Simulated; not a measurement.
# H₂BrO (doublet): correlated methods under varied settings at distance O1–H3 along a hydrogen transfer = 1.625 Å

What do other methods and options give for H₂BrO (doublet) at this geometry, and how long do they take?

Computed with an electronic-structure code, Gaussian basis. Level: the settings change from run to run.

8 further runs of the same task are left out: 1 for a mislabelled method, 2 for a known fault of the program, 5 that didn't finish.

## 1. The geometry

The geometry derives from fragments relaxed apart (PBE0/def2-TZVP) and kept rigid, so it is no stationary point. A hydrogen atom is moved between rigid fragments. No spin-orbit coupling is included. The filled d shell of Br may be among the frozen orbitals whatever the setting's name suggests; the logs give the count.

4 atoms, charge 0, spin multiplicity 2.

Atoms are counted from 1 here; the program's logs count them from 0.

Bond lengths: O1–H2 0.960 Å, H3–Br4 1.530 Å.

Geometry (Å):

```tsv
atom	x (Å)	y (Å)	z (Å)
O1	-1.1327	-0.2316	0.0000
H2	-1.3820	0.6949	0.0000
H3	0.4923	-0.2316	0.0000
Br4	2.0223	-0.2316	0.0000
```

## 2. MP2 on UHF/cc-pVDZ

The input, in.yaml:

```yaml
crystal:
  periodic: [false, false, false]
  atoms:
    - {symbol: O, position_ang: [-1.132673, -0.231644, 0.000000]}
    - {symbol: H, position_ang: [-1.381982, 0.694932, 0.000000]}
    - {symbol: H, position_ang: [0.492327, -0.231644, 0.000000]}
    - {symbol: Br, position_ang: [2.022327, -0.231644, 0.000000]}
basis:
  gaussian: {orbitals: cc-pVDZ}
magnetization: {spin_polarized: true, initial_magnetization: 1}
correlation: {method: mp2, electrons: outside_noble_gas}
```

Launch:

```sh
> dft run in.yaml --threads 1 --pin off --events-out ev --progress --plain --max-ram 2393MiB
```

Standard output:

```text
Functional definition: HF
  name "HF"
  cite "Fock, Z. Phys. 61, 126 (1930) doi:10.1007/BF01340294"
  parent pbe
  exchange = exact_x
  correlation = 0
531 factors; integrals over basis functions are off by at most 1.5e-3 eV
mean field evaluation 1: about -72057.5094 eV, gradient 3.1e1 eV
mean field evaluation 2: about -72057.5098 eV, gradient 3.1e1 eV
mean field evaluation 4: about -72062.7442 eV, gradient 8.9e0 eV
mean field evaluation 8: about -72065.4325 eV, gradient 2.7e0 eV
mean field evaluation 16: about -72065.4907 eV, gradient 1.1e-6 eV
mean field evaluation 32: about -72065.3093 eV, gradient 4.8e-4 eV
mean field evaluation 64: about -72065.3093 eV, gradient 4.8e-4 eV
mean field evaluation 96: about -72065.4877 eV, gradient 6.4e-1 eV
mean field -72065.49068995 eV, -2648.3579351116 hartree, gradient 2.2e-6 eV, S^2 0.755806; 8 other end points of the search recorded, 0 dependent functions left out
15 core orbitals not correlated: weight in the atoms' cores, before any rotation towards them, 1.000 or more for the frozen orbitals, at most 0.000 for the correlated occupied ones
reference -72065.49068995 eV, -2648.3579351116 hartree; 8, 7 occupied and 28, 29 virtual orbitals, 531 factors
second order -7.64754672 eV of doubles, -0.00000000 eV of singles
Total energy: -72073.13823667 eV, -2648.6389772699 hartree
```

It took 2.5 s on 1 thread of Arm Neoverse V2, shared host.

From the report: ⟨S²⟩ of the determinant 0.756 (pure doublet: 0.75).

## 3. BCCD on UHF/STO-3G

Changes to in.yaml since step 2:

```diff
@@ -8,4 +8,5 @@
 basis:
-  gaussian: {orbitals: cc-pVDZ}
+  gaussian: {orbitals: STO-3G}
 magnetization: {spin_polarized: true, initial_magnetization: 1}
-correlation: {method: mp2, electrons: outside_noble_gas}
+correlation: {method: bccd, electrons: all}
+scf: {lower_state_search: light}
```

The command is unchanged.

Standard output:

```text
Functional definition: HF
  name "HF"
  cite "Fock, Z. Phys. 61, 126 (1930) doi:10.1007/BF01340294"
  parent pbe
  exchange = exact_x
  correlation = 0
265 factors; integrals over basis functions are off by at most 1.4e-5 eV
mean field evaluation 1: about -71281.7252 eV, gradient 8.3e0 eV
mean field evaluation 2: about -71281.7575 eV, gradient 8.4e0 eV
mean field evaluation 4: about -71282.6738 eV, gradient 4.1e-1 eV
mean field evaluation 8: about -71282.6745 eV, gradient 3.1e-2 eV
mean field evaluation 16: about -71282.6216 eV, gradient 1.2e-1 eV
mean field evaluation 32: about -71282.4384 eV, gradient 7.2e-5 eV
mean field evaluation 64: about -71282.4384 eV, gradient 1.6e-4 eV
mean field evaluation 96: about -71282.4384 eV, gradient 1.0e-2 eV
mean field -71282.67446607 eV, -2619.5899694958 hartree, gradient 1.9e-6 eV, S^2 0.754057; 7 other end points of the search recorded, 0 dependent functions left out
determinant -71282.67446607 eV, -2619.5899694958 hartree, with singles and doubles -71283.95631662 eV, -2619.6370766349 hartree
determinant -71282.43842080 eV, -2619.5812949922 hartree, with singles and doubles -71283.78445968 eV, -2619.6307610089 hartree
determinant -71282.67446607 eV, -2619.5899694958 hartree, with singles and doubles -71283.95635765 eV, -2619.6370781425 hartree
determinant -71282.43842080 eV, -2619.5812949922 hartree, with singles and doubles -71283.78468994 eV, -2619.6307694705 hartree
reference -71282.67446607 eV, -2619.5899694958 hartree; 23, 22 occupied and 2, 3 virtual orbitals, 265 factors
second order -0.88228598 eV of doubles, -0.00000000 eV of singles
cycle   1  -1.28258095 eV  change   -6.9e-4 eV  update   2.0e-3
cycle   2  -1.28184696 eV  change    7.3e-4 eV  update   3.6e-4
cycle   3  -1.28166772 eV  change    1.8e-4 eV  update   1.3e-4
cycle   4  -1.28160921 eV  change    5.9e-5 eV  update   5.1e-5
cycle   5  -1.28163219 eV  change   -2.3e-5 eV  update   9.2e-6
Total energy: -71283.95609825 eV, -2619.6370686099 hartree
```

Wall time 2.4 s (1 thread of Arm Neoverse V2, shared host).

From the report: ⟨S²⟩ of the determinant 0.754 (pure doublet: 0.75); correlation -1.2816 eV; largest double amplitude 0.09.

## 4. MP2 on ROHF/cc-pVDZ

Changes to in.yaml since step 3:

```diff
@@ -8,5 +8,5 @@
 basis:
-  gaussian: {orbitals: STO-3G}
-magnetization: {spin_polarized: true, initial_magnetization: 1}
-correlation: {method: bccd, electrons: all}
-scf: {lower_state_search: light}
+  gaussian: {orbitals: cc-pVDZ}
+magnetization: {spin_polarized: false, initial_magnetization: 1}
+correlation: {method: mp2, electrons: outside_noble_gas}
+output: {forces: true}
```

Launched as before.

Standard output:

```text
Functional definition: HF
  name "HF"
  cite "Fock, Z. Phys. 61, 126 (1930) doi:10.1007/BF01340294"
  parent pbe
  exchange = exact_x
  correlation = 0
531 factors; integrals over basis functions are off by at most 1.5e-3 eV
mean field evaluation 1: about -72057.4198 eV, gradient 4.4e1 eV
mean field evaluation 2: about -72057.4201 eV, gradient 4.4e1 eV
mean field evaluation 4: about -72063.4861 eV, gradient 2.4e1 eV
mean field evaluation 8: about -72065.3568 eV, gradient 1.7e0 eV
mean field evaluation 16: about -72061.1080 eV, gradient 1.8e1 eV
mean field evaluation 32: about -72065.3789 eV, gradient 4.3e-2 eV
mean field evaluation 64: about -72063.4857 eV, gradient 2.4e1 eV
mean field -72065.37974639 eV, -2648.3538580111 hartree, gradient 1.9e-6 eV, S^2 0.750000; 7 other end points of the search recorded, 0 dependent functions left out
mean field evaluation 96: about -72065.4874 eV, gradient 8.5e-2 eV
mean field evaluation 128: about -72065.3093 eV, gradient 5.1e-3 eV
15 core orbitals not correlated: weight in the atoms' cores, before any rotation towards them, 1.000 or more for the frozen orbitals, at most 0.000 for the correlated occupied ones
reference -72065.37974639 eV, -2648.3538580111 hartree; 8, 7 occupied and 28, 29 virtual orbitals, 531 factors
second order -7.68190369 eV of doubles, -0.07660052 eV of singles
the calculation of the forces begins
Total energy: -72073.13825060 eV, -2648.6389777819 hartree
Atom 0 at    -1.132673    -0.231644     0.000000 Å, force    -0.198883    -0.963920    -0.000000 eV/Å
Atom 1 at    -1.381982     0.694932     0.000000 Å, force    -0.325196     1.032342     0.000000 eV/Å
Atom 2 at     0.492327    -0.231644     0.000000 Å, force     1.892164    -0.112370     0.000000 eV/Å
Atom 3 at     2.022327    -0.231644     0.000000 Å, force    -1.368086     0.043948    -0.000000 eV/Å
Dipole moment:    -0.714226     0.352662     0.000000 e Å
```

Wall time 3.6 s (1 thread of Arm Neoverse V2, shared host).

## 5. CASSCF(3,6)/cc-pVDZ

Changes to in.yaml since step 4:

```diff
@@ -10,3 +10,4 @@
 magnetization: {spin_polarized: false, initial_magnetization: 1}
-correlation: {method: mp2, electrons: outside_noble_gas}
-output: {forces: true}
+correlation: {active_space: {window: {electrons: 3, orbitals: 6}}}
+accuracy: high
+scf: {lower_state_search: full}
```

The command is unchanged.

Standard output:

```text
Functional definition: HF
  name "HF"
  cite "Fock, Z. Phys. 61, 126 (1930) doi:10.1007/BF01340294"
  parent pbe
  exchange = exact_x
  correlation = 0
954 factors; integrals over basis functions are off by at most 4.6e-9 eV
mean field evaluation 1: about -72057.4003 eV, gradient 4.4e1 eV
mean field evaluation 2: about -72057.4176 eV, gradient 4.4e1 eV
mean field evaluation 4: about -72063.4913 eV, gradient 2.4e1 eV
mean field evaluation 8: about -72065.3569 eV, gradient 1.7e0 eV
mean field evaluation 16: about -72065.3798 eV, gradient 2.2e-5 eV
mean field evaluation 32: about -72065.1802 eV, gradient 2.3e-8 eV
mean field evaluation 64: about -72062.4306 eV, gradient 2.2e1 eV
mean field evaluation 96: about -72065.3570 eV, gradient 3.6e-1 eV
mean field evaluation 128: about -72065.3292 eV, gradient 3.0e0 eV
mean field evaluation 160: about -72064.1236 eV, gradient 1.9e1 eV
mean field evaluation 192: about -72065.3798 eV, gradient 6.9e-9 eV
mean field -72065.37979327 eV, -2648.3538597339 hartree, gradient 1.6e-8 eV, S^2 0.750000; 12 other end points of the search recorded, 0 dependent functions left out
reference -72065.37979327 eV, -2648.3538597339 hartree; 23, 22 occupied and 28, 29 virtual orbitals, 954 factors
state -72066.44759562 eV, -2648.3931007464 hartree
2 active orbitals were swapped for others, from the solution at -72066.04349038 eV, -2648.3782501528 hartree to that at -72066.44759562 eV, -2648.3931007464 hartree; typed "places" are swapped only where nearly empty or full, and so, without "given_window_search", are "orbital_numbers", "shells" and a window whose orbitals a file names under [Active]
Total energy: -72066.44759562 eV, -2648.3931007464 hartree
```

Run time: 14 s. Hardware: 1 thread of Arm Neoverse V2, shared host.

From the report: 90 determinants; active occupations 1.97, 1.00, 0.02, 0.00, 0.00, 0.00.

## 6. The runs in one table

Where basis and cores are those of an earlier UCCSDT(Q)/cc-pVDZ run (-72074.0597 eV), and the state is the same kind, the miss against it is given.

```tsv
level	correlated	functions	energy (eV)	from UCCSDT(Q) (meV)	time
MP2 on UHF/cc-pVDZ	outside noble gas	51	-72073.1382	921.5	2.5 s
BCCD on UHF/STO-3G	all	25	-71283.9561		2.4 s
MP2 on ROHF/cc-pVDZ	outside noble gas	51	-72073.1383	921.5	3.6 s
CASSCF(3,6)/cc-pVDZ		51	-72066.4476	7612.1	14 s
```

## 7. What came out

```
quantity                      value
    runs                          4
quickest  BCCD on UHF/STO-3G, 2.4 s
 slowest  CASSCF(3,6)/cc-pVDZ, 14 s
```

**Reading.** Total energies in different bases, with other cores or another treatment of relativity can't be set against each other. CASSCF(3,6)/cc-pVDZ took 6 times as long as BCCD on UHF/STO-3G; the jobs differ in more than the method. Among the correlated runs with a miss given, it spans +921 to +921 meV. Hartree-Fock, CASSCF and CASCI lack dynamic correlation by design.
